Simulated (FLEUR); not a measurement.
A run of FLEUR MaX-R8.1 (later development tree) is set up as follows.

Contents of inp.xml:

```xml
<?xml version="1.0" encoding="UTF-8" standalone="no"?>
<fleurInput fleurInputVersion="0.39">
   <comment>
      MoPd                                                                                                
   </comment>
   <calculationSetup>
      <cutoffs Kmax="4.1" Gmax="12.7" GmaxXC="12.7" numbands="0"/>
      <scfLoop itmax="60" minDistance="0.00001" maxIterBroyd="15" imix="Anderson" alpha="0.05" precondParam="0.0" spinf="2.0" sdNocoIR="T"/>
      <coreElectrons ctail="T" frcor="F" kcrel="0" coretail_lmax="0"/>
      <xcFunctional name="PBEs" relativisticCorrections="F"/>
      <magnetism jspins="1"/>
      <soc l_soc="F" theta="0.0" phi="0.0" spav="F"/>
      <expertModes spex="0" secvar="F"/>
      <geometryOptimization l_f="F" forcealpha="1.0" forcemix="BFGS" epsdisp="0.00001" epsforce="0.00001"/>
      <ldaU l_linMix="F" mixParam="0.05" spinf="1.0"/>
   </calculationSetup>
   <cell>
      <bzIntegration valenceElectrons="32.0" mode="hist" fermiSmearingEnergy="0.00183747">
         <kPointListSelection listName="default-1"/>
         <!-- k-points included here -->
         <xi:include xmlns:xi="http://www.w3.org/2001/XInclude" href="kpts.xml"> </xi:include>
      </bzIntegration>
      <!-- symmetry operations included here -->
      <xi:include xmlns:xi="http://www.w3.org/2001/XInclude" href="sym.xml"> </xi:include>
      <bulkLattice scale="1.0">
         <bravaisMatrix>
            <row-1>    2.6223124085656075     1.5139927749759650     8.7773454429579765</row-1>
            <row-2>   -2.6223124085656075     1.5139927749759650     8.7773454429579765</row-2>
            <row-3>    0.0000000000000000    -3.0279855499519299     8.7773454429579765</row-3>
         </bravaisMatrix>
      </bulkLattice>
   </cell>
   <atomSpecies>
      <species name="Palladium (Pd)" element="Pd" atomicNumber="46">
         <mtSphere radius="2.4" gridPoints="803" logIncrement="0.016"/>
         <atomicCutoffs lmax="10" lnonsphr="10"/>
         <electronConfig flipSpins="F">
            <coreConfig>(1s1/2) (2s1/2) (2p1/2) (2p3/2) (3s1/2) (3p1/2) (3p3/2) (3d3/2) (3d5/2)</coreConfig>
            <valenceConfig>(4s1/2) (4p1/2) (4p3/2) (5s1/2) (4d3/2) (4d5/2)</valenceConfig>
            <stateOccupation state="(5s1/2)" spinUp="0.500000" spinDown="0.500000"/>
            <stateOccupation state="(4d3/2)" spinUp="1.800000" spinDown="1.800000"/>
            <stateOccupation state="(4d5/2)" spinUp="2.700000" spinDown="2.700000"/>
         </electronConfig>
         <energyParameters s="5" p="5" d="4" f="4"/>
         <lo type="SCLO" l="0" n="4" eDeriv="0"/>
         <lo type="SCLO" l="1" n="4" eDeriv="0"/>
         <lo type="SCLO" l="1" n="4" eDeriv="1"/>
         <lo type="SCLO" l="2" n="4" eDeriv="2"/>
         <lo type="SCLO" l="3" n="4" eDeriv="2"/>
      </species>
      <species name="Molybdenum (Mo)" element="Mo" atomicNumber="42">
         <mtSphere radius="2.4" gridPoints="803" logIncrement="0.016"/>
         <atomicCutoffs lmax="10" lnonsphr="10"/>
         <electronConfig flipSpins="F">
            <coreConfig>(1s1/2) (2s1/2) (2p1/2) (2p3/2) (3s1/2) (3p1/2) (3p3/2) (3d3/2) (3d5/2)</coreConfig>
            <valenceConfig>(4s1/2) (4p1/2) (4p3/2) (5s1/2) (4d3/2) (4d5/2)</valenceConfig>
            <stateOccupation state="(5s1/2)" spinUp="0.500000" spinDown="0.500000"/>
            <stateOccupation state="(4d3/2)" spinUp="1.000000" spinDown="1.000000"/>
            <stateOccupation state="(4d5/2)" spinUp="1.500000" spinDown="1.500000"/>
         </electronConfig>
         <energyParameters s="5" p="5" d="4" f="4"/>
         <lo type="SCLO" l="0" n="4" eDeriv="0"/>
         <lo type="SCLO" l="1" n="4" eDeriv="0"/>
         <lo type="SCLO" l="1" n="4" eDeriv="1"/>
         <lo type="SCLO" l="2" n="4" eDeriv="2"/>
         <lo type="SCLO" l="3" n="4" eDeriv="2"/>
      </species>
   </atomSpecies>
   <atomGroups>
      <atomGroup species="Palladium (Pd)">
         <relPos label="                   1">1.000/2.000 1.000/2.000 1.000/2.000</relPos>
         <force calculate="T" relaxXYZ="TTT"/>
      </atomGroup>
      <atomGroup species="Molybdenum (Mo)">
         <relPos label="                   2">.0000000000 .0000000000 .0000000000</relPos>
         <force calculate="T" relaxXYZ="TTT"/>
      </atomGroup>
   </atomGroups>
   <output dos="F" band="F" slice="F">
      <checks vchk="F" cdinf="F"/>
      <bandDOS minEnergy="-.5*Htr" maxEnergy="0.5*Htr" sigma="0.015" storeEVData="T"/>
      <vacuumDOS vacdos="F" integ="F" star="F" nstars="0" locx1="0.0" locy1="0.0" locx2="0.0" locy2="0.0" nstm="0" tworkf="0.0"/>
      <unfoldingBand unfoldBand="F" supercellX="1" supercellY="1" supercellZ="1"/>
      <plotting iplot="0" polar="F">
         <plot TwoD="T" vec1="  1.0  0.0  0.0" vec2="  0.0  1.0  0.0" vec3="  0.0  0.0  1.0" zero="  0.0  0.0  0.0" file="plot"/>
      </plotting>
      <chargeDensitySlicing numkpt="0" minEigenval="0.0" maxEigenval="0.0" nnne="0" pallst="F"/>
      <specialOutput eonly="F"/>
      <moessbauerParams electricFieldGradient="T" isomerShift="T" coreHyperfine="T" valenceHyperfine="T"/>
      <magneticCircularDichroism mcd="F" energyLo="-10.0" energyUp="0.0"/>
   </output>
  <!-- We include the file relax.xml here to enable relaxations (see documentation) -->
  <xi:include xmlns:xi="http://www.w3.org/2001/XInclude" href="relax.xml"> <xi:fallback/> </xi:include>
</fleurInput>
```

File crystal.txt:

```
MoPd
&input cartesian=F /
1.3876679665  0.8011704740  4.6447711807
-1.3876679665  0.8011704740  4.6447711807
0.0000000000  -1.6023409480  4.6447711807
1.8897261246
1.0 1.0 1.0

2
46 0.5000000000  0.5000000000  0.5000000000
42 0.0000000000  0.0000000000  0.0000000000

&kpt div1=11 div2=11 div3=11 gamma=T /
```

The input inp.xml (bands):

```
<?xml version="1.0" encoding="UTF-8" standalone="no"?>
<fleurInput fleurInputVersion="0.39">
   <comment>
      MoPd                                                                                                
   </comment>
   <calculationSetup>
      <cutoffs Kmax="4.1" Gmax="12.7" GmaxXC="12.7" numbands="0"/>
      <scfLoop itmax="60" minDistance="0.00001" maxIterBroyd="15" imix="Anderson" alpha="0.05" precondParam="0.0" spinf="2.0" sdNocoIR="T"/>
      <coreElectrons ctail="T" frcor="F" kcrel="0" coretail_lmax="0"/>
      <xcFunctional name="PBEs" relativisticCorrections="F"/>
      <magnetism jspins="1"/>
      <soc l_soc="F" theta="0.0" phi="0.0" spav="F"/>
      <expertModes spex="0" secvar="F"/>
      <geometryOptimization l_f="F" forcealpha="1.0" forcemix="BFGS" epsdisp="0.00001" epsforce="0.00001"/>
      <ldaU l_linMix="F" mixParam="0.05" spinf="1.0"/>
   </calculationSetup>
   <cell>
      <bzIntegration valenceElectrons="32.0" mode="hist" fermiSmearingEnergy="0.00183747">
         <kPointListSelection listName="path-1"/>
         <!-- k-points included here -->
         <xi:include xmlns:xi="http://www.w3.org/2001/XInclude" href="kpts.xml"> </xi:include>
      </bzIntegration>
      <!-- symmetry operations included here -->
      <xi:include xmlns:xi="http://www.w3.org/2001/XInclude" href="sym.xml"> </xi:include>
      <bulkLattice scale="1.0">
         <bravaisMatrix>
            <row-1>    2.6223124085656075     1.5139927749759650     8.7773454429579765</row-1>
            <row-2>   -2.6223124085656075     1.5139927749759650     8.7773454429579765</row-2>
            <row-3>    0.0000000000000000    -3.0279855499519299     8.7773454429579765</row-3>
         </bravaisMatrix>
      </bulkLattice>
   </cell>
   <atomSpecies>
      <species name="Palladium (Pd)" element="Pd" atomicNumber="46">
         <mtSphere radius="2.4" gridPoints="803" logIncrement="0.016"/>
         <atomicCutoffs lmax="10" lnonsphr="10"/>
         <electronConfig flipSpins="F">
            <coreConfig>(1s1/2) (2s1/2) (2p1/2) (2p3/2) (3s1/2) (3p1/2) (3p3/2) (3d3/2) (3d5/2)</coreConfig>
            <valenceConfig>(4s1/2) (4p1/2) (4p3/2) (5s1/2) (4d3/2) (4d5/2)</valenceConfig>
            <stateOccupation state="(5s1/2)" spinUp="0.500000" spinDown="0.500000"/>
            <stateOccupation state="(4d3/2)" spinUp="1.800000" spinDown="1.800000"/>
            <stateOccupation state="(4d5/2)" spinUp="2.700000" spinDown="2.700000"/>
         </electronConfig>
         <energyParameters s="5" p="5" d="4" f="4"/>
         <lo type="SCLO" l="0" n="4" eDeriv="0"/>
         <lo type="SCLO" l="1" n="4" eDeriv="0"/>
         <lo type="SCLO" l="1" n="4" eDeriv="1"/>
         <lo type="SCLO" l="2" n="4" eDeriv="2"/>
         <lo type="SCLO" l="3" n="4" eDeriv="2"/>
      </species>
      <species name="Molybdenum (Mo)" element="Mo" atomicNumber="42">
         <mtSphere radius="2.4" gridPoints="803" logIncrement="0.016"/>
         <atomicCutoffs lmax="10" lnonsphr="10"/>
         <electronConfig flipSpins="F">
            <coreConfig>(1s1/2) (2s1/2) (2p1/2) (2p3/2) (3s1/2) (3p1/2) (3p3/2) (3d3/2) (3d5/2)</coreConfig>
            <valenceConfig>(4s1/2) (4p1/2) (4p3/2) (5s1/2) (4d3/2) (4d5/2)</valenceConfig>
            <stateOccupation state="(5s1/2)" spinUp="0.500000" spinDown="0.500000"/>
            <stateOccupation state="(4d3/2)" spinUp="1.000000" spinDown="1.000000"/>
            <stateOccupation state="(4d5/2)" spinUp="1.500000" spinDown="1.500000"/>
         </electronConfig>
         <energyParameters s="5" p="5" d="4" f="4"/>
         <lo type="SCLO" l="0" n="4" eDeriv="0"/>
         <lo type="SCLO" l="1" n="4" eDeriv="0"/>
         <lo type="SCLO" l="1" n="4" eDeriv="1"/>
         <lo type="SCLO" l="2" n="4" eDeriv="2"/>
         <lo type="SCLO" l="3" n="4" eDeriv="2"/>
      </species>
   </atomSpecies>
   <atomGroups>
      <atomGroup species="Palladium (Pd)">
         <relPos label="                   1">1.000/2.000 1.000/2.000 1.000/2.000</relPos>
         <force calculate="T" relaxXYZ="TTT"/>
      </atomGroup>
      <atomGroup species="Molybdenum (Mo)">
         <relPos label="                   2">.0000000000 .0000000000 .0000000000</relPos>
         <force calculate="T" relaxXYZ="TTT"/>
      </atomGroup>
   </atomGroups>
   <output dos="F" band="T" slice="F">
      <checks vchk="F" cdinf="F"/>
      <bandDOS minEnergy="-.5*Htr" maxEnergy="0.5*Htr" sigma="0.015" storeEVData="T"/>
      <vacuumDOS vacdos="F" integ="F" star="F" nstars="0" locx1="0.0" locy1="0.0" locx2="0.0" locy2="0.0" nstm="0" tworkf="0.0"/>
      <unfoldingBand unfoldBand="F" supercellX="1" supercellY="1" supercellZ="1"/>
      <plotting iplot="0" polar="F">
         <plot TwoD="T" vec1="  1.0  0.0  0.0" vec2="  0.0  1.0  0.0" vec3="  0.0  0.0  1.0" zero="  0.0  0.0  0.0" file="plot"/>
      </plotting>
      <chargeDensitySlicing numkpt="0" minEigenval="0.0" maxEigenval="0.0" nnne="0" pallst="F"/>
      <specialOutput eonly="F"/>
      <moessbauerParams electricFieldGradient="T" isomerShift="T" coreHyperfine="T" valenceHyperfine="T"/>
      <magneticCircularDichroism mcd="F" energyLo="-10.0" energyUp="0.0"/>
   </output>
  <!-- We include the file relax.xml here to enable relaxations (see documentation) -->
  <xi:include xmlns:xi="http://www.w3.org/2001/XInclude" href="relax.xml"> <xi:fallback/> </xi:include>
</fleurInput>
```

Potentials or basis: all-electron, FLAPW.

Run with:

```sh
$ inpgen -f crystal.txt -profile fastHighL
$ # inp.xml edited to the form shown
$ fleur_MPI
$ fleur_MPI   # second run, on inp.xml (bands)
```

Problem. Predict the band gap along the path.

Solution. None (metal or under the smearing width).

Levels at the corners of the path, in eV from the Fermi level:
```
point  band 12  band 13  band 14  band 15  band 16  band 17  band 18  band 19  band 20  band 21
    Γ    -3.21    -2.57    -2.33    -2.33    -0.09    -0.09     0.49     2.53     2.53     8.38
    L    -3.30    -3.00    -2.36    -1.10    -0.56     0.93     3.59     4.24     5.77     8.35
   B1    -3.73    -3.17    -1.23    -0.70    -0.26     0.29     1.96     6.17     7.27     8.06
    B    -3.73    -3.17    -1.23    -0.70    -0.26     0.29     1.96     6.17     7.27     8.06
    Z    -3.09    -3.09    -1.99    -1.87    -1.87    -0.59    -0.59     2.02     2.02    12.50
    Γ    -3.21    -2.57    -2.33    -2.33    -0.09    -0.09     0.49     2.53     2.53     8.38
    X    -3.79    -3.24    -1.30    -0.63    -0.27     0.26     1.83     6.35     6.98     8.34
    Q    -3.79    -3.24    -1.30    -0.63    -0.27     0.26     1.83     6.35     6.98     8.34
    F    -2.90    -2.62    -0.56     0.38     0.79     2.09     2.52     3.25     4.26     8.67
   P1    -2.84    -2.77    -0.80    -0.59     0.80     1.79     2.84     3.52     4.18     8.55
    Z    -3.09    -3.09    -1.99    -1.87    -1.87    -0.59    -0.59     2.02     2.02    12.50
    L    -3.30    -3.00    -2.36    -1.10    -0.56     0.93     3.59     4.24     5.77     8.35
    P    -2.84    -2.77    -0.80    -0.59     0.80     1.79     2.84     3.52     4.18     8.55
```

Run time: the PBEsol band structure behind this (2 atoms in its input) needed 2.2 min of wall time on one thread of Arm Neoverse V2. The command was `inpgen -f crystal.txt -profile fastHighL; fleur_MPI; fleur_MPI (bands)`. The host was shared with other jobs.
